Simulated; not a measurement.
# Re: other elements on the same sites, part 2 of 4

The structure type of Re is kept and its elements are changed: Re → Mo; Re → W. Wanted are volume, gap and formation energy of each.

DFT PBE, scalar-relativistic, plane waves, PAW. Earlier steps stand in the parts before.

## Step 5: The same system, input altered

Input file input.yaml:

```yaml
crystal:
  lattice:
    - [2.7686679382, 0.0, 0.0]
    - [-1.3843339691, 2.3977367692, 0.0]
    - [0.0, 0.0, 9.6880120074]
  atoms:
    - { symbol: Mo, position: [0.0, 0.0, 0.0] }
    - { symbol: Mo, position: [0.3333333333, 0.6666666667, 0.25] }
    - { symbol: Mo, position: [0.0, 0.0, 0.5] }
    - { symbol: Mo, position: [0.6666666667, 0.3333333333, 0.75] }
basis:
  ecutwfc: 420
kpoints:
  mp_grid: { grid: [18, 18, 6] }
hamiltonian:
  xc: pbe
scf:
  occupations: { method: gaussian, width: 0.1 }
  max_iter: 100
output:
  forces: true
  eigenvalues: true
  stress: true
total_charge: -6
```

Command:

```bash
$ dft run input.yaml --threads 1 --pin off --max-ram 2560MiB --backend cpu --events-out ev --progress --plain --runs-dir out
```

The program printed, shortened:

```text
Warning: RAYON_NUM_THREADS=1 ignored (pool sized by the plan → 1); use --threads N
[...]
Pseudopotentials: kind: paw
Pseudopotential: Mo, paw, valence charge 14, recommended cutoff 420 eV (normal), Mo.paw
Functional definition: PBE
[...]
Crystal: 4 atoms, lattice volume = 64.314 Å³
Basis set: ecut = 420 eV, 1281 PW (Γ), exchange–correlation on 40×40×144 points (8 copies of the dense FFT grid, shifted against one another)
[...]
--- Forces (eV/Å), atoms counted from 1 ---
  atom   1  Mo     0.00000000     0.00000000     0.00000000
  atom   2  Mo    -0.00000000    -0.00000000     0.00000000
  atom   3  Mo     0.00000000     0.00000000     0.00000000
  atom   4  Mo    -0.00000000     0.00000000     0.00000000
[...]
--- Stress (GPa, compression-positive) ---
      -45.680187       0.000000       0.000000
        0.000000     -45.680187       0.000000
        0.000000       0.000000     -82.169212
  P = ⅓ Tr σ = -57.8432 GPa (-578.432 kbar)
--- Band table (eV; the first three rows and the last of 148) ---
[...]
```

Wall time 21 s (1 thread of Arm Neoverse V1, shared host); peak memory 0.48 GiB.

## Step 6: Checking the result

This run ends as converged. It gives a pressure of -58 GPa, far from the sound run.

Look at the input: total_charge is -6. With this charge the calculation describes a differently charged system.

The way back: delete total_charge (the default then holds).

| run | ending | energy change | pressure (GPa) | gap (eV) | force (eV/Å) | cycles | time |
| --- | --- | --- | --- | --- | --- | --- | --- |
| step 4 | converged | - | 0.0 | 0.00 | 0.00 | - | 2.6 min |
| altered | converged | not comparable | -57.8 | 0.00 | 0.00 | 7 | 21 s |

A change of charge puts the total energy on another scale; the pressure goes from 0.0 to -57.8 GPa. A charged periodic cell is neutralised by a uniform background, so its energy and pressure also depend on the cell's size.

## Step 7: Re → W: the starting cell

W starts from the relaxed positions of Re, with all lengths scaled by 1.050, a guess from tabulated radii.

## Step 8: A first look at the start (W)

Input file input.yaml:

```yaml
crystal:
  lattice:
    - [2.9147148567, 0.0, 0.0]
    - [-1.4573574283, 2.5242171107, 0.0]
    - [0.0, 0.0, 9.3953480253]
  atoms:
    - { symbol: W, position: [0.0, 0.0, 0.0] }
    - { symbol: W, position: [0.3333333333, 0.6666666667, 0.25] }
    - { symbol: W, position: [0.0, 0.0, 0.5] }
    - { symbol: W, position: [0.6666666667, 0.3333333333, 0.75] }
basis:
  ecutwfc: 420
kpoints:
  mp_grid: { grid: [6, 6, 2] }
hamiltonian:
  xc: pbe
scf:
  occupations: { method: gaussian, width: 0.1 }
output:
  forces: true
  stress: true
  eigenvalues: true
```

Command:

```bash
$ dft run input.yaml --threads 1 --pin off --max-ram 2560MiB --backend cpu --events-out ev --progress --plain --runs-dir out
```

The program printed, shortened:

```text
Warning: RAYON_NUM_THREADS=1 ignored (pool sized by the plan → 1); use --threads N
[...]
[... 1 set-up line as earlier in the session ...]
Pseudopotential: W, paw, valence charge 14, recommended cutoff 420 eV (normal), W.paw
[... 1 set-up line as earlier in the session ...]
[...]
Crystal: 4 atoms, lattice volume = 69.125 Å³
Basis set: ecut = 420 eV, 1351 PW (Γ), exchange–correlation on 40×40×128 points (8 copies of the dense FFT grid, shifted against one another)
[...]
--- Forces (eV/Å), atoms counted from 1 ---
  atom   1  W     -0.00000000     0.00000000     0.00000000
  atom   2  W     -0.00000000     0.00000000     0.00000000
  atom   3  W      0.00000000    -0.00000000     0.00000000
  atom   4  W      0.00000000    -0.00000000     0.00000000
[...]
--- Stress (GPa, compression-positive) ---
      -14.725808       0.000000       0.000000
        0.000000     -14.725808       0.000000
        0.000000       0.000000      -7.165426
  P = ⅓ Tr σ = -12.2057 GPa (-122.057 kbar)
--- Band table (eV; the first three rows and the last of 14) ---
[...]
```

Wall time 1.5 s (1 thread of Arm Neoverse V1, shared host); peak memory 0.31 GiB.

The probe gives pressure -12.2 GPa, largest force 0.00 eV/Å, gap on this mesh none (metal). Stress or forces are large, so a loose relaxation on a coarse mesh comes first.

(Part 2 of 4 ends here.)
